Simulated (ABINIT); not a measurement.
Crystal: InPt.

```
CELL_PARAMETERS angstrom
1.58244 0.91362 4.32863
-1.58244 0.91362 4.32863
0.00000 -1.82725 4.32863
ATOMIC_POSITIONS crystal
Pt 0.00000 0.00000 0.00000
In 0.50000 0.50000 0.50000
```

The cell comes from a database or a generator and needn't be the stable form of this composition.

- Program: ABINIT 10.8.3 (patched build)
- Task: relaxation of cell and atoms
- Functional: LDA
- Potentials or basis: JTH PAW LDA v2.0
- Cutoff: 599 eV
- k mesh: 10 × 10 × 10
- Occupations: fermi-dirac, width 0.05 eV
- Spin: no spin polarisation

At the start: pressure -10.6 GPa; volume 18.77 Å³/atom.

Question: How do energy, volume and symmetry change on relaxing?

Answer: Over 8 steps the energy falls by 51.0 meV/atom and the volume is 17.32 Å³/atom (-7.7 %); space group R-3m (No. 166, to 0.05 Å).

Step by step:
```tsv
step	energy change (eV)	largest force (eV/Å)	pressure (GPa)	volume (Å³)
1	0.0000	0.0000	-10.56	37.55
2	-0.0652	0.0000	-6.61	36.35
3	-0.0981	0.0000	1.11	34.56
4	-0.0995	0.0000	-0.11	34.79
5	-0.1001	0.0000	-0.30	34.81
6	-0.1019	0.0000	-0.44	34.74
7	-0.1020	0.0000	-0.15	34.68
8	-0.1020	0.0000	0.00	34.64
```

Final structure:
```xyz
2
Lattice="1.5314 0.8841 4.2646 -1.5314 0.8841 4.2646 0.0000 -1.7683 4.2646" Properties=species:S:1:pos:R:3 pbc="T T T"
Pt    0.0000    0.0000    0.0000
In    0.0000    0.0000    6.3969
```

Run time: the LDA cell relaxation behind this (2 atoms in its input) took 19 min of wall time on one thread of AMD EPYC 9R45 (Zen 5). Launch command: `abinit run.abi > log 2>&1`. The host was shared with other jobs, which can slow a run.
